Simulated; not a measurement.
# C₃H₁₀HfOS₃: one molecule under many settings

Aim: run C₃H₁₀HfOS₃ under a spread of inputs, and see what each costs and gives.

The runs use an electronic-structure code, Gaussian basis; the settings change from run to run.

## Step 1: The molecule

The structure was relaxed beforehand with PBE0-D4 in a triple-zeta def2 set. Hf takes a core potential in def2 sets; no spin-orbit term is included.

18 atoms, charge 0, spin multiplicity 1.

Atoms are counted from 1 here; the program's logs count them from 0.

Bond lengths: C1–S2 1.828 Å, C1–H9 1.093 Å, C1–H10 1.089 Å, C1–H11 1.089 Å, S2–Hf3 2.423 Å, Hf3–O4 1.913 Å, Hf3–S5 2.422 Å, Hf3–S7 2.422 Å, O4–H12 0.951 Å, S5–C6 1.828 Å, C6–H13 1.089 Å, C6–H14 1.089 Å, C6–H15 1.094 Å, S7–C8 1.828 Å, C8–H16 1.094 Å, C8–H17 1.089 Å, C8–H18 1.089 Å. Angles: S2–C1–H9 113.1°, S2–C1–H10 108.1°, S2–C1–H11 109.4°, H9–C1–H10 107.8°, H9–C1–H11 108.7°, H10–C1–H11 109.7°, C1–S2–Hf3 95.6°, S2–Hf3–O4 110.6°, S2–Hf3–S5 108.2°, S2–Hf3–S7 108.1°, O4–Hf3–S5 110.9°, O4–Hf3–S7 110.9°, S5–Hf3–S7 108.0°, Hf3–O4–H12 177.2°, Hf3–S5–C6 95.1°, S5–C6–H13 108.1°, S5–C6–H14 109.4°, S5–C6–H15 113.1° and more.

## Step 2: B2PLYP/def2-TZVP

Options: charge -1, multiplicity 2, a grid of angular degree 11.

Contents of in.yaml:

```yaml
crystal:
  periodic: [false, false, false]
  atoms:
    - {symbol: C, position_ang: [2.372977, -1.170164, -1.743349]}
    - {symbol: S, position_ang: [2.281678, -1.191113, 0.082276]}
    - {symbol: Hf, position_ang: [0.258610, 0.133616, 0.232814]}
    - {symbol: O, position_ang: [-1.064343, -0.515325, -0.987102]}
    - {symbol: S, position_ang: [0.826644, 2.437679, -0.252959]}
    - {symbol: C, position_ang: [-0.904769, 3.014100, -0.360753]}
    - {symbol: S, position_ang: [-0.542393, 0.026596, 2.516412]}
    - {symbol: C, position_ang: [-1.139555, -1.697429, 2.401943]}
    - {symbol: H, position_ang: [1.676029, -0.461822, -2.199179]}
    - {symbol: H, position_ang: [3.381661, -0.874220, -2.028562]}
    - {symbol: H, position_ang: [2.160263, -2.166578, -2.127777]}
    - {symbol: H, position_ang: [-1.752346, -0.809042, -1.574351]}
    - {symbol: H, position_ang: [-1.011267, 3.889727, 0.278280]}
    - {symbol: H, position_ang: [-1.134272, 3.281151, -1.391342]}
    - {symbol: H, position_ang: [-1.627748, 2.266153, -0.022841]}
    - {symbol: H, position_ang: [-0.830010, -2.198722, 1.480596]}
    - {symbol: H, position_ang: [-0.723968, -2.256690, 3.239141]}
    - {symbol: H, position_ang: [-2.227202, -1.707886, 2.456763]}
basis:
  gaussian: {orbitals: def2-TZVP, final_grid: {core_spheres: 5, valence_spheres: 4, degree: 11}}
total_charge: -1
magnetization: {spin_polarized: true, initial_magnetization: 1}
hamiltonian: {xc: {name: B2PLYP}}
output: {forces: true}
```

Run with:

```sh
> dft run in.yaml --threads 4 --pin off --events-out ev --progress --plain --max-ram 46080MiB --backend cuda --devices 0, --max-vram 37GiB
```

Standard output (excerpt; [...] marks lines left out):

```text
Functional definition: B2PLYP
  name "B2PLYP"
  cite "Grimme, J. Chem. Phys. 124, 034108 (2006) doi:10.1063/1.2148954"
  cite "Becke, Phys. Rev. A 38, 3098 (1988) doi:10.1103/PhysRevA.38.3098"
  cite "Lee, Yang & Parr, Phys. Rev. B 37, 785 (1988) doi:10.1103/PhysRevB.37.785"
[...]
2306 factors; integrals over basis functions are off by at most 1.4e-3 eV
[...]
mean field -39110.06229562 eV, -1437.2682796116 hartree, gradient 3.0e-6 eV, S^2 0.755294; 12 other end points of the search recorded, 0 dependent functions left out
19 core orbitals not correlated: weight in the atoms' cores, before any rotation towards them, 1.000 or more for the frozen orbitals, at most 0.000 for the correlated occupied ones
reference -39110.06250706 eV, -1437.2682873819 hartree; 30, 29 occupied and 286, 287 virtual orbitals, 2306 factors
second order -52.67821485 eV of doubles, -0.00000000 eV of singles
[...]
Total energy: -39124.28562507 eV, -1437.7909773280 hartree
Atom 0 at     2.372977    -1.170164    -1.743349 Å, force     0.144170     0.126547    -0.297606 eV/Å
Atom 1 at     2.281678    -1.191113     0.082276 Å, force     0.460489    -0.358286     0.465640 eV/Å
Atom 2 at     0.258610     0.133616     0.232814 Å, force     0.619908    -0.110946     0.672692 eV/Å
Atom 3 at    -1.064343    -0.515325    -0.987102 Å, force    -1.194968    -0.391263    -0.953931 eV/Å
Atom 4 at     0.826644     2.437679    -0.252959 Å, force     0.636361     1.267267    -0.423148 eV/Å
Atom 5 at    -0.904769     3.014100    -0.360753 Å, force    -0.122473     0.120094     0.025875 eV/Å
Atom 6 at    -0.542393     0.026596     2.516412 Å, force    -0.469781     0.243578     0.059845 eV/Å
Atom 7 at    -1.139555    -1.697429     2.401943 Å, force     0.037554    -0.557134     0.507534 eV/Å
Atom 8 at     1.676029    -0.461822    -2.199179 Å, force     0.025130    -0.087172    -0.033924 eV/Å
Atom 9 at     3.381661    -0.874220    -2.028562 Å, force     0.068634    -0.061749    -0.153357 eV/Å
Atom 10 at     2.160263    -2.166578    -2.127777 Å, force    -0.010743    -0.053087    -0.110212 eV/Å
Atom 11 at    -1.752346    -0.809042    -1.574351 Å, force    -0.023365     0.032593     0.058326 eV/Å
Atom 12 at    -1.011267     3.889727     0.278280 Å, force    -0.108276     0.031385     0.000350 eV/Å
Atom 13 at    -1.134272     3.281151    -1.391342 Å, force    -0.059059     0.030721     0.003754 eV/Å
Atom 14 at    -1.627748     2.266153    -0.022841 Å, force     0.115264     0.027291    -0.030368 eV/Å
Atom 15 at    -0.830010    -2.198722     1.480596 Å, force     0.026844     0.086232     0.023113 eV/Å
Atom 16 at    -0.723968    -2.256690     3.239141 Å, force    -0.080372    -0.289831     0.117597 eV/Å
Atom 17 at    -2.227202    -1.707886     2.456763 Å, force    -0.065316    -0.056239     0.067820 eV/Å
Dipole moment:    -0.642221    -0.214544    -0.822930 e Å
```

Run time: 15 s. Hardware: 1 × H100 (card shared with other runs) with 4 threads of AMD EPYC 7R13, shared host; peak host memory 2.5 GiB.

Largest force 1.578 eV/Å, ⟨S²⟩ 0.755.

## Step 3: B2PLYP/def2-TZVPD

Options: charge +1, multiplicity 2, a grid of angular degree 23, high accuracy.

in.yaml, as its differences from that of step 2:

```diff
@@ -22,6 +22,6 @@
 basis:
-  gaussian: {orbitals: def2-TZVP, final_grid: {core_spheres: 5, valence_spheres: 4, degree: 11}}
-total_charge: -1
+  gaussian: {orbitals: def2-TZVPD, final_grid: {core_spheres: 8, valence_spheres: 7, degree: 23}}
+total_charge: 1
 magnetization: {spin_polarized: true, initial_magnetization: 1}
 hamiltonian: {xc: {name: B2PLYP}}
-output: {forces: true}
+accuracy: high
```

Launched as before.

Standard output (excerpt; [...] marks lines left out):

```text
Functional definition: B2PLYP
  name "B2PLYP"
  cite "Grimme, J. Chem. Phys. 124, 034108 (2006) doi:10.1063/1.2148954"
  cite "Becke, Phys. Rev. A 38, 3098 (1988) doi:10.1103/PhysRevA.38.3098"
  cite "Lee, Yang & Parr, Phys. Rev. B 37, 785 (1988) doi:10.1103/PhysRevB.37.785"
[...]
7081 factors; integrals over basis functions are off by at most 4.2e-6 eV
[...]
mean field -39102.31540020 eV, -1436.9835864560 hartree, gradient 4.5e-8 eV, S^2 0.758766; 6 other end points of the search recorded, 0 dependent functions left out
19 core orbitals not correlated: weight in the atoms' cores, before any rotation towards them, 1.000 or more for the frozen orbitals, at most 0.000 for the correlated occupied ones
reference -39102.31544608 eV, -1436.9835881420 hartree; 29, 28 occupied and 374, 375 virtual orbitals, 7081 factors
second order -51.77529202 eV of doubles, -0.00000000 eV of singles
Total energy: -39116.29477492 eV, -1437.4973190015 hartree
```

It took 15 s on 1 × H100 (card shared with other runs) with 4 threads of AMD EPYC 7R13, shared host; peak host memory 5.5 GiB.

⟨S²⟩ 0.759.

## Step 4: r2SCAN/x2c-TZVPPall

Set apart from the defaults: D3(BJ) dispersion, the search for lower states set to off.

in.yaml, as its differences from that of step 3:

```diff
@@ -22,6 +22,5 @@
 basis:
-  gaussian: {orbitals: def2-TZVPD, final_grid: {core_spheres: 8, valence_spheres: 7, degree: 23}}
-total_charge: 1
-magnetization: {spin_polarized: true, initial_magnetization: 1}
-hamiltonian: {xc: {name: B2PLYP}}
-accuracy: high
+  gaussian: {orbitals: x2c-TZVPPall}
+hamiltonian: {xc: {name: r2SCAN}, dispersion: d3bj}
+scf: {lower_state_search: off}
+output: {forces: true}
```

Launched as before.

Standard output (excerpt; [...] marks lines left out):

```text
Warning: the engine holds no damping parameters fitted to this dispersion correction and functional, so the run takes those fitted to r2scan beside the three-body term, which d3bj leaves out (hamiltonian.dispersion, under Limitations)
Functional definition: r2SCAN
  name "r2SCAN"
  cite "Furness, Kaplan, Ning, Perdew & Sun, J. Phys. Chem. Lett. 11, 8208 (2020) doi:10.1021/acs.jpclett.0c02405"
  cite "Furness, Kaplan, Ning, Perdew & Sun, J. Phys. Chem. Lett. 11, 9248 (2020) doi:10.1021/acs.jpclett.0c03077"
  parent r2scan
[...]
2952 factors; their error is unknown
[...]
mean field -448283.32005270 eV, -16474.1081545888 hartree, gradient 6.0e-6 eV, S^2 0.000000; 0 other end points of the search recorded, 0 dependent functions left out
[...]
reference -448283.32007845 eV, -16474.1081555354 hartree; 78, 78 occupied and 409, 409 virtual orbitals, 2952 factors
Total energy: -448283.49605027 eV, -16474.1146223803 hartree
Relativity: scalar
[...]
Atom 8 at     1.676029    -0.461822    -2.199179 Å, force     0.007539    -0.006459     0.026123 eV/Å
Atom 9 at     3.381661    -0.874220    -2.028562 Å, force    -0.019733    -0.006239     0.005846 eV/Å
Atom 10 at     2.160263    -2.166578    -2.127777 Å, force     0.002935     0.017356     0.006601 eV/Å
Atom 11 at    -1.752346    -0.809042    -1.574351 Å, force    -0.028191    -0.010058    -0.022086 eV/Å
Atom 12 at    -1.011267     3.889727     0.278280 Å, force     0.001458    -0.017527    -0.014658 eV/Å
Atom 13 at    -1.134272     3.281151    -1.391342 Å, force     0.005436    -0.007263     0.019913 eV/Å
Atom 14 at    -1.627748     2.266153    -0.022841 Å, force     0.028349     0.005486    -0.002556 eV/Å
Atom 15 at    -0.830010    -2.198722     1.480596 Å, force     0.003894     0.025258     0.012851 eV/Å
Atom 16 at    -0.723968    -2.256690     3.239141 Å, force    -0.010155     0.010912    -0.016872 eV/Å
Atom 17 at    -2.227202    -1.707886     2.456763 Å, force     0.021545     0.000718    -0.002638 eV/Å
Dipole moment:    -0.650402    -0.306404    -0.579624 e Å
Checks for a lower state left out: stability, starts, cluster_reference, orbital_swaps, neighbouring_geometries, increment
```

Run time: 4.3 s. Hardware: 1 × H100 (card shared with other runs) with 4 threads of AMD EPYC 7R13, shared host; peak host memory 1.2 GiB.

Largest force 0.370 eV/Å, dipole 4.44 D.

## Step 5: r2SCAN/def2-mTZVPP

Set apart from the defaults: relativity set to scalar.

in.yaml, as its differences from that of step 4:

```diff
@@ -22,5 +22,4 @@
 basis:
-  gaussian: {orbitals: x2c-TZVPPall}
-hamiltonian: {xc: {name: r2SCAN}, dispersion: d3bj}
-scf: {lower_state_search: off}
+  gaussian: {orbitals: def2-mTZVPP}
+hamiltonian: {xc: {name: r2SCAN}, pseudopotentials: {relativity: scalar}}
 output: {forces: true}
```

Run with:

```sh
> dft run in.yaml --threads 4 --pin off --events-out ev --progress --plain --max-ram 46080MiB --backend cpu
```

Standard output (excerpt; [...] marks lines left out):

```text
Functional definition: r2SCAN
  name "r2SCAN"
  cite "Furness, Kaplan, Ning, Perdew & Sun, J. Phys. Chem. Lett. 11, 8208 (2020) doi:10.1021/acs.jpclett.0c02405"
  cite "Furness, Kaplan, Ning, Perdew & Sun, J. Phys. Chem. Lett. 11, 9248 (2020) doi:10.1021/acs.jpclett.0c03077"
  parent r2scan
[...]
2355 factors; their error is unknown
[...]
mean field -39218.69014200 eV, -1441.2602793355 hartree, gradient 2.8e-5 eV, S^2 0.000000; 0 other end points of the search recorded, 0 dependent functions left out
[...]
reference -39218.69015628 eV, -1441.2602798602 hartree; 48, 48 occupied and 200, 200 virtual orbitals, 2355 factors
Total energy: -39218.69015628 eV, -1441.2602798602 hartree
Relativity: scalar
Atom 0 at     2.372977    -1.170164    -1.743349 Å, force     0.043615    -0.020481    -0.375236 eV/Å
[...]
Atom 8 at     1.676029    -0.461822    -2.199179 Å, force    -0.023164     0.027440    -0.013337 eV/Å
Atom 9 at     3.381661    -0.874220    -2.028562 Å, force     0.028456     0.010387    -0.013931 eV/Å
Atom 10 at     2.160263    -2.166578    -2.127777 Å, force    -0.007522    -0.031361    -0.016615 eV/Å
Atom 11 at    -1.752346    -0.809042    -1.574351 Å, force    -0.127979    -0.046441    -0.100600 eV/Å
Atom 12 at    -1.011267     3.889727     0.278280 Å, force    -0.009512     0.025414     0.017734 eV/Å
Atom 13 at    -1.134272     3.281151    -1.391342 Å, force    -0.009899     0.006945    -0.030725 eV/Å
Atom 14 at    -1.627748     2.266153    -0.022841 Å, force    -0.022459    -0.023063     0.012448 eV/Å
Atom 15 at    -0.830010    -2.198722     1.480596 Å, force     0.012802    -0.015535    -0.030471 eV/Å
Atom 16 at    -0.723968    -2.256690     3.239141 Å, force     0.009982    -0.022116     0.022147 eV/Å
Atom 17 at    -2.227202    -1.707886     2.456763 Å, force    -0.032894    -0.003814    -0.000513 eV/Å
Dipole moment:    -0.670576    -0.317020    -0.599131 e Å
```

It took 8 s on 4 threads of AMD EPYC 7R13, shared host; peak memory 0.56 GiB.

Largest force 0.417 eV/Å, dipole 4.58 D.

[end of part 1 of 2]
